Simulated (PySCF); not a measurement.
# SnH₂Cl₂: fields and orbitals, part 3 of 3

For SnH₂Cl₂, the scripts below analyse its density (charges, bond critical points, surface potential), see where an electron leaves and enters and measure its response to a uniform field.

PySCF 2.14.0; Gaussian basis, gas phase. Earlier steps stand in the parts before.

### 6 Response to an electric field (PBE/def2-tzvp)

Input file input.py:

```python
import numpy as np
from pyscf import gto, scf, dft
from pyscf.scf import atom_ks, atom_hf
from scipy.linalg import block_diag

def solve(mol, dm0=None, hcore=None):
    mf = (dft.UKS if mol.spin else dft.RKS)(mol, xc='pbe')
    mf.grids.level = 3
    mf = mf.density_fit(auxbasis='def2-universal-jkfit')
    mf.conv_tol, mf.max_cycle = 1e-8, 80
    if hcore is not None:
        mf.get_hcore = lambda *args: hcore
    mf.kernel(dm0)
    if not mf.converged:
        mf = mf.newton().run(mf.mo_coeff, mf.mo_occ, max_cycle=30)
    assert mf.converged, 'SCF not converged'
    return mf

mol = gto.M(atom='''
Cl     1.81807     0.86394     0.00000
Sn    -0.00002    -0.52740     0.00000
Cl    -1.81802     0.86398     0.00000
H      0.00006    -1.50227     1.40310
H     -0.00006    -1.50227    -1.40310
''', basis='def2-tzvp', ecp={'Sn': 'def2-tzvp'}, charge=0, spin=0, verbose=4)
field = np.array([0.004, 0.0, 0.0])  # atomic units
mol.set_common_orig(mol.atom_charges() @ mol.atom_coords() / mol.atom_charges().sum())
mf = solve(mol)
out = dict(dm0=mf.make_rdm1(), d0=mf.dip_moment(unit='AU'), e0=mf.e_tot)
for name, sign in (('p', 1), ('m', -1)):
    h = mf.get_hcore() + sign * np.einsum('x,xij->ij', field, mol.intor('int1e_r'))
    mi = solve(mol, mf.make_rdm1(), h)
    out.update({'dm' + name: mi.make_rdm1(), 'd' + name: mi.dip_moment(unit='AU'), 'e' + name: mi.e_tot})
# spherically averaged free atoms, for the promolecule
atom_ks.AtomSphAverageRKS.init_guess_by_vsap = lambda self, mol=None: self.init_guess_by_minao(mol)  # core potentials
atm = atom_ks.get_atm_nrks(mol, xc='pbe')
pro = block_diag(*[(atm[a[0]][2] * atm[a[0]][3]) @ atm[a[0]][2].T for a in mol._atom])
np.savez('result.npz', pro=pro, **out)
```

On the command line:

```sh
$ OMP_NUM_THREADS=1 python input.py
```

What it wrote:

```text
[ENV] PYSCF_TMPDIR <dir>
[ENV] PYSCF_MAX_MEMORY 2200
[INPUT] verbose = 4
[INPUT] num. atoms = 5
[INPUT] num. electrons = 58
[INPUT] charge = 0
[INPUT] spin (= nelec alpha-beta = 2S) = 0
[INPUT] symmetry False subgroup None
[INPUT] Mole.unit = angstrom
[INPUT] Symbol           X                Y                Z      unit          X                Y                Z       unit  Magmom
[INPUT]  1 Cl     1.818070000000   0.863940000000   0.000000000000 AA    3.435654375288   1.632609988057   0.000000000000 Bohr   0.0
[INPUT]  2 Sn    -0.000020000000  -0.527400000000   0.000000000000 AA   -0.000037794522  -0.996641558096   0.000000000000 Bohr   0.0
[INPUT]  3 Cl    -1.818020000000   0.863980000000   0.000000000000 AA   -3.435559888982   1.632685577102   0.000000000000 Bohr   0.0
[INPUT]  4 H      0.000060000000  -1.502270000000   1.403100000000 AA    0.000113383567  -2.838878865150   2.651474725377 Bohr   0.0
[INPUT]  5 H     -0.000060000000  -1.502270000000  -1.403100000000 AA   -0.000113383567  -2.838878865150  -2.651474725377 Bohr   0.0

nuclear repulsion = 239.686322128597
number of shells = 50
number of NR pGTOs = 233
number of NR cGTOs = 136
basis = def2-tzvp
ecp = {'Sn': 'def2-tzvp'}

******** <class 'pyscf.df.df_jk.DFRKS'> ********
method = DFRKS
initial guess = minao
damping factor = 0
level_shift factor = 0
DIIS = <class 'pyscf.scf.diis.CDIIS'>
diis_start_cycle = 1
diis_space = 8
diis_damp = 0
SCF conv_tol = 1e-08
SCF conv_tol_grad = None
SCF max_cycles = 80
direct_scf = False
XC library pyscf.dft.libxc version 7.0.0
    S. Lehtola, C. Steigemann, M. J.T. Oliveira, and M. A.L. Marques.,  SoftwareX 7, 1–5 (2018)
XC functionals = pbe
    J. P. Perdew, K. Burke, and M. Ernzerhof.,  Phys. Rev. Lett. 77, 3865 (1996)
    J. P. Perdew, K. Burke, and M. Ernzerhof.,  Phys. Rev. Lett. 78, 1396 (1997)
    J. P. Perdew, K. Burke, and M. Ernzerhof.,  Phys. Rev. Lett. 77, 3865 (1996)
    J. P. Perdew, K. Burke, and M. Ernzerhof.,  Phys. Rev. Lett. 78, 1396 (1997)
radial grids:
    Treutler-Ahlrichs [JCP 102, 346 (1995); DOI:10.1063/1.469408] (M4) radial grids

becke partition: Becke, JCP 88, 2547 (1988); DOI:10.1063/1.454033
pruning grids: <function nwchem_prune at 0xf850f2013100>
grids dens level: 3
symmetrized grids: False
atomic radii adjust function: <function treutler_atomic_radii_adjust at 0xf850f2013060>
small_rho_cutoff = 0
Set gradient conv threshold to 0.0001
Initial guess from minao.
tot grids = 79336
init E= -1099.03655780137
  HOMO = -0.615086545500983  LUMO = -0.508848369479  gap/eV = 2.89089
cycle= 1 E= -1133.628060775  delta_E= -34.6  |g|= 3.19  |ddm|= 31.2
  HOMO = 0.0837885933318025  LUMO = 0.0870052494554452  gap/eV = 0.08753
cycle= 2 E= -1115.48087669925  delta_E= 18.1  |g|= 10.6  |ddm|= 12.5
  HOMO = -0.266723329938887  LUMO = -0.0398173682194036  gap/eV = 6.17443
cycle= 3 E= -1135.28688099311  delta_E= -19.8  |g|= 1.19  |ddm|= 9.58
  HOMO = -0.252184416155549  LUMO = -0.0703011047122483  gap/eV = 4.94930
cycle= 4 E= -1135.55093433261  delta_E= -0.264  |g|= 0.54  |ddm|= 1.47
  HOMO = -0.274059150550581  LUMO = -0.0759390325139998  gap/eV = 5.39112
cycle= 5 E= -1135.6162632669  delta_E= -0.0653  |g|= 0.109  |ddm|= 0.548
  HOMO = -0.27756908992339  LUMO = -0.0844020611402887  gap/eV = 5.25634
cycle= 6 E= -1135.6193579585  delta_E= -0.00309  |g|= 0.045  |ddm|= 0.174
  HOMO = -0.279711777219064  LUMO = -0.085639006668087  gap/eV = 5.28099
cycle= 7 E= -1135.61998518155  delta_E= -0.000627  |g|= 0.0072  |ddm|= 0.056
  HOMO = -0.278713429927409  LUMO = -0.0844976546389943  gap/eV = 5.28488
cycle= 8 E= -1135.619995966  delta_E= -1.08e-05  |g|= 0.00176  |ddm|= 0.00876
  HOMO = -0.278637736960864  LUMO = -0.0844379621285578  gap/eV = 5.28445
cycle= 9 E= -1135.61999689862  delta_E= -9.33e-07  |g|= 0.000533  |ddm|= 0.0022
  HOMO = -0.278646565118338  LUMO = -0.0844577144637136  gap/eV = 5.28415
cycle= 10 E= -1135.61999697981  delta_E= -8.12e-08  |g|= 9.84e-05  |ddm|= 0.000509
  HOMO = -0.27864630745085  LUMO = -0.084458833210953  gap/eV = 5.28411
cycle= 11 E= -1135.619996983  delta_E= -3.19e-09  |g|= 1.37e-05  |ddm|= 0.000142
  HOMO = -0.278648436646543  LUMO = -0.0844600543340754  gap/eV = 5.28414
Extra cycle  E= -1135.61999698301  delta_E= -6.37e-12  |g|= 1.35e-05  |ddm|= 2.8e-05
converged SCF energy = -1135.61999698301
Dipole moment(X, Y, Z, A.U.): -0.00012, -0.83868,  0.00000

******** <class 'pyscf.df.df_jk.DFRKS'> ********
method = DFRKS
initial guess = minao
damping factor = 0
level_shift factor = 0
DIIS = <class 'pyscf.scf.diis.CDIIS'>
diis_start_cycle = 1
diis_space = 8
diis_damp = 0
SCF conv_tol = 1e-08
SCF conv_tol_grad = None
SCF max_cycles = 80
direct_scf = False
XC library pyscf.dft.libxc version 7.0.0
    S. Lehtola, C. Steigemann, M. J.T. Oliveira, and M. A.L. Marques.,  SoftwareX 7, 1–5 (2018)
XC functionals = pbe
    J. P. Perdew, K. Burke, and M. Ernzerhof.,  Phys. Rev. Lett. 77, 3865 (1996)
    J. P. Perdew, K. Burke, and M. Ernzerhof.,  Phys. Rev. Lett. 78, 1396 (1997)
    J. P. Perdew, K. Burke, and M. Ernzerhof.,  Phys. Rev. Lett. 77, 3865 (1996)
    J. P. Perdew, K. Burke, and M. Ernzerhof.,  Phys. Rev. Lett. 78, 1396 (1997)
radial grids:
    Treutler-Ahlrichs [JCP 102, 346 (1995); DOI:10.1063/1.469408] (M4) radial grids

becke partition: Becke, JCP 88, 2547 (1988); DOI:10.1063/1.454033
pruning grids: <function nwchem_prune at 0xf850f2013100>
grids dens level: 3
symmetrized grids: False
atomic radii adjust function: <function treutler_atomic_radii_adjust at 0xf850f2013060>
small_rho_cutoff = 0
Overwritten attributes  get_hcore  of <class 'pyscf.df.df_jk.DFRKS'>
Set gradient conv threshold to 0.0001
tot grids = 79336
init E= -1135.61999649993
  HOMO = -0.272171324731356  LUMO = -0.0848556595248593  gap/eV = 5.09712
cycle= 1 E= -1135.61994061047  delta_E= 5.59e-05  |g|= 0.0414  |ddm|= 0.125
  HOMO = -0.278592841167975  LUMO = -0.0844941055491143  gap/eV = 5.28170
cycle= 2 E= -1135.61893471153  delta_E= 0.00101  |g|= 0.0732  |ddm|= 0.125
  HOMO = -0.276491887131898  LUMO = -0.0846313556806661  gap/eV = 5.22079
cycle= 3 E= -1135.62055826193  delta_E= -0.00162  |g|= 0.00656  |ddm|= 0.0754
  HOMO = -0.276447484868806  LUMO = -0.0846047999377905  gap/eV = 5.22031
cycle= 4 E= -1135.6205677628  delta_E= -9.5e-06  |g|= 0.0012  |ddm|= 0.00525
  HOMO = -0.276334571574286  LUMO = -0.0846291407799714  gap/eV = 5.21657
cycle= 5 E= -1135.62056828556  delta_E= -5.23e-07  |g|= 0.0003  |ddm|= 0.00172
  HOMO = -0.276333272940767  LUMO = -0.0846185418145849  gap/eV = 5.21682
cycle= 6 E= -1135.62056830613  delta_E= -2.06e-08  |g|= 0.000116  |ddm|= 0.000396
  HOMO = -0.276333020391933  LUMO = -0.0846214673666792  gap/eV = 5.21674
cycle= 7 E= -1135.62056830951  delta_E= -3.38e-09  |g|= 2.14e-05  |ddm|= 0.000132
  HOMO = -0.27633537517792  LUMO = -0.0846205422799433  gap/eV = 5.21683
Extra cycle  E= -1135.62056830937  delta_E= 1.43e-10  |g|= 3.15e-05  |ddm|= 4.94e-05
converged SCF energy = -1135.62056830937
Dipole moment(X, Y, Z, A.U.):  0.28577, -0.83835,  0.00000

******** <class 'pyscf.df.df_jk.DFRKS'> ********
method = DFRKS
initial guess = minao
damping factor = 0
level_shift factor = 0
DIIS = <class 'pyscf.scf.diis.CDIIS'>
diis_start_cycle = 1
diis_space = 8
diis_damp = 0
SCF conv_tol = 1e-08
SCF conv_tol_grad = None
SCF max_cycles = 80
direct_scf = False
XC library pyscf.dft.libxc version 7.0.0
    S. Lehtola, C. Steigemann, M. J.T. Oliveira, and M. A.L. Marques.,  SoftwareX 7, 1–5 (2018)
XC functionals = pbe
    J. P. Perdew, K. Burke, and M. Ernzerhof.,  Phys. Rev. Lett. 77, 3865 (1996)
    J. P. Perdew, K. Burke, and M. Ernzerhof.,  Phys. Rev. Lett. 78, 1396 (1997)
    J. P. Perdew, K. Burke, and M. Ernzerhof.,  Phys. Rev. Lett. 77, 3865 (1996)
    J. P. Perdew, K. Burke, and M. Ernzerhof.,  Phys. Rev. Lett. 78, 1396 (1997)
radial grids:
    Treutler-Ahlrichs [JCP 102, 346 (1995); DOI:10.1063/1.469408] (M4) radial grids

becke partition: Becke, JCP 88, 2547 (1988); DOI:10.1063/1.454033
pruning grids: <function nwchem_prune at 0xf850f2013100>
grids dens level: 3
symmetrized grids: False
atomic radii adjust function: <function treutler_atomic_radii_adjust at 0xf850f2013060>
small_rho_cutoff = 0
Set gradient conv threshold to 0.0001
tot grids = 79336
init E= -1135.61999746608
  HOMO = -0.27217650781902  LUMO = -0.0848557236257178  gap/eV = 5.09726
cycle= 1 E= -1135.61994151622  delta_E= 5.59e-05  |g|= 0.0414  |ddm|= 0.125
  HOMO = -0.278591135867144  LUMO = -0.084494218995103  gap/eV = 5.28165
cycle= 2 E= -1135.61893543464  delta_E= 0.00101  |g|= 0.0732  |ddm|= 0.125
  HOMO = -0.276496043902929  LUMO = -0.08463138636104  gap/eV = 5.22090
cycle= 3 E= -1135.62055926007  delta_E= -0.00162  |g|= 0.00656  |ddm|= 0.0754
  HOMO = -0.27645159116288  LUMO = -0.0846048845554044  gap/eV = 5.22041
cycle= 4 E= -1135.62056876118  delta_E= -9.5e-06  |g|= 0.0012  |ddm|= 0.00525
  HOMO = -0.276338756774305  LUMO = -0.0846291934799097  gap/eV = 5.21668
cycle= 5 E= -1135.62056928387  delta_E= -5.23e-07  |g|= 0.0003  |ddm|= 0.00172
  HOMO = -0.276337461753542  LUMO = -0.0846186054031454  gap/eV = 5.21694
cycle= 6 E= -1135.62056930438  delta_E= -2.05e-08  |g|= 0.000115  |ddm|= 0.000395
  HOMO = -0.276337208203645  LUMO = -0.0846215320564487  gap/eV = 5.21685
cycle= 7 E= -1135.62056930776  delta_E= -3.38e-09  |g|= 2.14e-05  |ddm|= 0.000132
  HOMO = -0.276339562356794  LUMO = -0.08462060533988  gap/eV = 5.21694
Extra cycle  E= -1135.62056930762  delta_E= 1.43e-10  |g|= 3.15e-05  |ddm|= 4.94e-05
converged SCF energy = -1135.62056930762
Dipole moment(X, Y, Z, A.U.): -0.28602, -0.83835, -0.00000
Spherically averaged atomic KS for {'H', 'Sn', 'Cl'}

******** <class 'pyscf.scf.atom_ks.AtomSphAverageRKS'> ********
method = AtomSphAverageRKS
initial guess = vsap
damping factor = 0
level_shift factor = 0
diis_start_cycle = 1
diis_space = 12
SCF conv_tol = 1e-09
SCF conv_tol_grad = None
SCF max_cycles = 50
direct_scf = True
direct_scf_tol = 1e-13
XC library pyscf.dft.libxc version 7.0.0
    S. Lehtola, C. Steigemann, M. J.T. Oliveira, and M. A.L. Marques.,  SoftwareX 7, 1–5 (2018)
XC functionals = pbe
    J. P. Perdew, K. Burke, and M. Ernzerhof.,  Phys. Rev. Lett. 77, 3865 (1996)
    J. P. Perdew, K. Burke, and M. Ernzerhof.,  Phys. Rev. Lett. 78, 1396 (1997)
    J. P. Perdew, K. Burke, and M. Ernzerhof.,  Phys. Rev. Lett. 77, 3865 (1996)
    J. P. Perdew, K. Burke, and M. Ernzerhof.,  Phys. Rev. Lett. 78, 1396 (1997)
radial grids:
    Treutler-Ahlrichs [JCP 102, 346 (1995); DOI:10.1063/1.469408] (M4) radial grids

becke partition: Becke, JCP 88, 2547 (1988); DOI:10.1063/1.454033
pruning grids: <function nwchem_prune at 0xf850f2013100>
grids dens level: 3
symmetrized grids: False
atomic radii adjust function: <function treutler_atomic_radii_adjust at 0xf850f2013060>
User specified grid scheme (100, 434)
small_rho_cutoff = 0
Set gradient conv threshold to 3.16228e-05
tot grids = 23744
init E= -220.234319366696
cycle= 1 E= -220.259914411686  delta_E= -0.0256  |g|=    0  |ddm|= 0.208
cycle= 2 E= -220.260179072384  delta_E= -0.000265  |g|=    0  |ddm|= 0.0772
cycle= 3 E= -220.260308528181  delta_E= -0.000129  |g|=    0  |ddm|= 0.0464
cycle= 4 E= -220.26033895838  delta_E= -3.04e-05  |g|=    0  |ddm|= 0.0232
cycle= 5 E= -220.260350300142  delta_E= -1.13e-05  |g|=    0  |ddm|= 0.0115
cycle= 6 E= -220.26035128279  delta_E= -9.83e-07  |g|=    0  |ddm|= 0.00575
cycle= 7 E= -220.260352455155  delta_E= -1.17e-06  |g|=    0  |ddm|= 0.00289
cycle= 8 E= -220.260352463632  delta_E= -8.48e-09  |g|=    0  |ddm|= 0.000804
cycle= 9 E= -220.260352491398  delta_E= -2.78e-08  |g|=    0  |ddm|= 0.000402
cycle= 10 E= -220.26035249143  delta_E= -3.29e-11  |g|=    0  |ddm|= 4.97e-05
Extra cycle  E= -220.260352491455  delta_E= -2.5e-11  |g|=    0  |ddm|= 4.36e-05
Atomic HF for atom  Cl  converged. SCF energy = -220.260352491455

******** <class 'pyscf.scf.atom_ks.AtomSphAverageRKS'> ********
method = AtomSphAverageRKS
initial guess = vsap
damping factor = 0
level_shift factor = 0
diis_start_cycle = 1
diis_space = 12
SCF conv_tol = 1e-09
SCF conv_tol_grad = None
SCF max_cycles = 50
direct_scf = True
direct_scf_tol = 1e-13
XC library pyscf.dft.libxc version 7.0.0
    S. Lehtola, C. Steigemann, M. J.T. Oliveira, and M. A.L. Marques.,  SoftwareX 7, 1–5 (2018)
XC functionals = pbe
    J. P. Perdew, K. Burke, and M. Ernzerhof.,  Phys. Rev. Lett. 77, 3865 (1996)
    J. P. Perdew, K. Burke, and M. Ernzerhof.,  Phys. Rev. Lett. 78, 1396 (1997)
    J. P. Perdew, K. Burke, and M. Ernzerhof.,  Phys. Rev. Lett. 77, 3865 (1996)
    J. P. Perdew, K. Burke, and M. Ernzerhof.,  Phys. Rev. Lett. 78, 1396 (1997)
radial grids:
    Treutler-Ahlrichs [JCP 102, 346 (1995); DOI:10.1063/1.469408] (M4) radial grids

becke partition: Becke, JCP 88, 2547 (1988); DOI:10.1063/1.454033
pruning grids: <function nwchem_prune at 0xf850f2013100>
grids dens level: 3
symmetrized grids: False
atomic radii adjust function: <function treutler_atomic_radii_adjust at 0xf850f2013060>
User specified grid scheme (100, 434)
small_rho_cutoff = 0
Set gradient conv threshold to 3.16228e-05
tot grids = 22968
init E= 61.9922920690352
cycle= 1 E= 26.4117774333706  delta_E= -35.6  |g|=    0  |ddm|= 29.7
cycle= 2 E= 27.0355319080346  delta_E= 0.624  |g|=    0  |ddm|= 7.94
cycle= 3 E= 25.4675785044097  delta_E= -1.57  |g|=    0  |ddm|= 3.12
cycle= 4 E= 25.4677753122693  delta_E= 0.000197  |g|=    0  |ddm|= 0.561
cycle= 5 E= 25.4610755680542  delta_E= -0.0067  |g|=    0  |ddm|= 0.304
cycle= 6 E= 25.4610744555398  delta_E= -1.11e-06  |g|=    0  |ddm|= 0.00666
cycle= 7 E= 25.4610742557054  delta_E= -2e-07  |g|=    0  |ddm|= 0.00374
cycle= 8 E= 25.4610739660899  delta_E= -2.9e-07  |g|=    0  |ddm|= 0.00239
cycle= 9 E= 25.4610739668973  delta_E= 8.07e-10  |g|=    0  |ddm|= 0.00111
Extra cycle  E= 25.4610739683521  delta_E= 1.45e-09  |g|=    0  |ddm|= 0.00108
Atomic HF for atom  Sn  converged. SCF energy = 25.4610739683521

******** <class 'pyscf.scf.atom_ks.AtomSphAverageRKS'> ********
method = AtomSphAverageRKS
initial guess = vsap
damping factor = 0
level_shift factor = 0
diis_start_cycle = 1
diis_space = 12
SCF conv_tol = 1e-09
SCF conv_tol_grad = None
SCF max_cycles = 50
direct_scf = True
direct_scf_tol = 1e-13
XC library pyscf.dft.libxc version 7.0.0
    S. Lehtola, C. Steigemann, M. J.T. Oliveira, and M. A.L. Marques.,  SoftwareX 7, 1–5 (2018)
XC functionals = pbe
    J. P. Perdew, K. Burke, and M. Ernzerhof.,  Phys. Rev. Lett. 77, 3865 (1996)
    J. P. Perdew, K. Burke, and M. Ernzerhof.,  Phys. Rev. Lett. 78, 1396 (1997)
    J. P. Perdew, K. Burke, and M. Ernzerhof.,  Phys. Rev. Lett. 77, 3865 (1996)
    J. P. Perdew, K. Burke, and M. Ernzerhof.,  Phys. Rev. Lett. 78, 1396 (1997)
radial grids:
    Treutler-Ahlrichs [JCP 102, 346 (1995); DOI:10.1063/1.469408] (M4) radial grids

becke partition: Becke, JCP 88, 2547 (1988); DOI:10.1063/1.454033
pruning grids: <function nwchem_prune at 0xf850f2013100>
grids dens level: 3
symmetrized grids: False
atomic radii adjust function: <function treutler_atomic_radii_adjust at 0xf850f2013060>
User specified grid scheme (100, 434)
small_rho_cutoff = 0
Set gradient conv threshold to 3.16228e-05
tot grids = 26240
init E= 239.240871699426
cycle= 1 E= 239.228478508591  delta_E= -0.0124  |g|=    0  |ddm|= 0.233
cycle= 2 E= 239.227981504708  delta_E= -0.000497  |g|=    0  |ddm|= 0.0629
cycle= 3 E= 239.227964369108  delta_E= -1.71e-05  |g|=    0  |ddm|= 0.0111
cycle= 4 E= 239.227963749488  delta_E= -6.2e-07  |g|=    0  |ddm|= 0.00214
cycle= 5 E= 239.227963727264  delta_E= -2.22e-08  |g|=    0  |ddm|= 0.000404
cycle= 6 E= 239.227963726466  delta_E= -7.98e-10  |g|=    0  |ddm|= 7.67e-05
Extra cycle  E= 239.227963726437  delta_E= -2.86e-11  |g|=    0  |ddm|= 1.45e-05
Atomic HF for atom  H  converged. SCF energy = 239.227963726437
```

Wall time 52 s (1 thread of Arm Neoverse N1, shared host); peak memory 0.48 GiB.

### 7 Analysis of result.npz

Change of the density in a field of 0.21 V/Å.

The induced dipole is 0.73 D (along the field); α along this axis, from the fields in both directions, is 71 bohr³ (10.6 Å³).

Electrons gather most on Cl3 (Hirshfeld charge changes by −0.022 e) and leave Cl1 most (+0.022 e); 0.053 electrons are displaced in all.

### 8 Outcome

This closing draws on all 3 parts.

| quantity | value |
| --- | --- |
| dipole moment (PBE/def2-tzvp) | 2.13 D |
| HOMO, LUMO (PBE/def2-tzvp) | -7.58, -2.30 eV |
| vertical ionisation energy (PBE/def2-tzvp) | 10.43 eV |
| polarisability along the field (PBE/def2-tzvp) | 71.5 bohr³ |

At PBE/def2-tzvp: The highest Hirshfeld charge is on Sn2 (+0.47 e), the lowest on Cl1 and Cl3 (−0.17 e). The ionisation energy from two SCF runs, 10.43 eV, lies 2.8 eV above −ε(HOMO) = 7.58 eV of the same level, PBE/def2-tzvp, since self-interaction lifts this functional's HOMO. All values hold at the given geometry, in the gas phase.
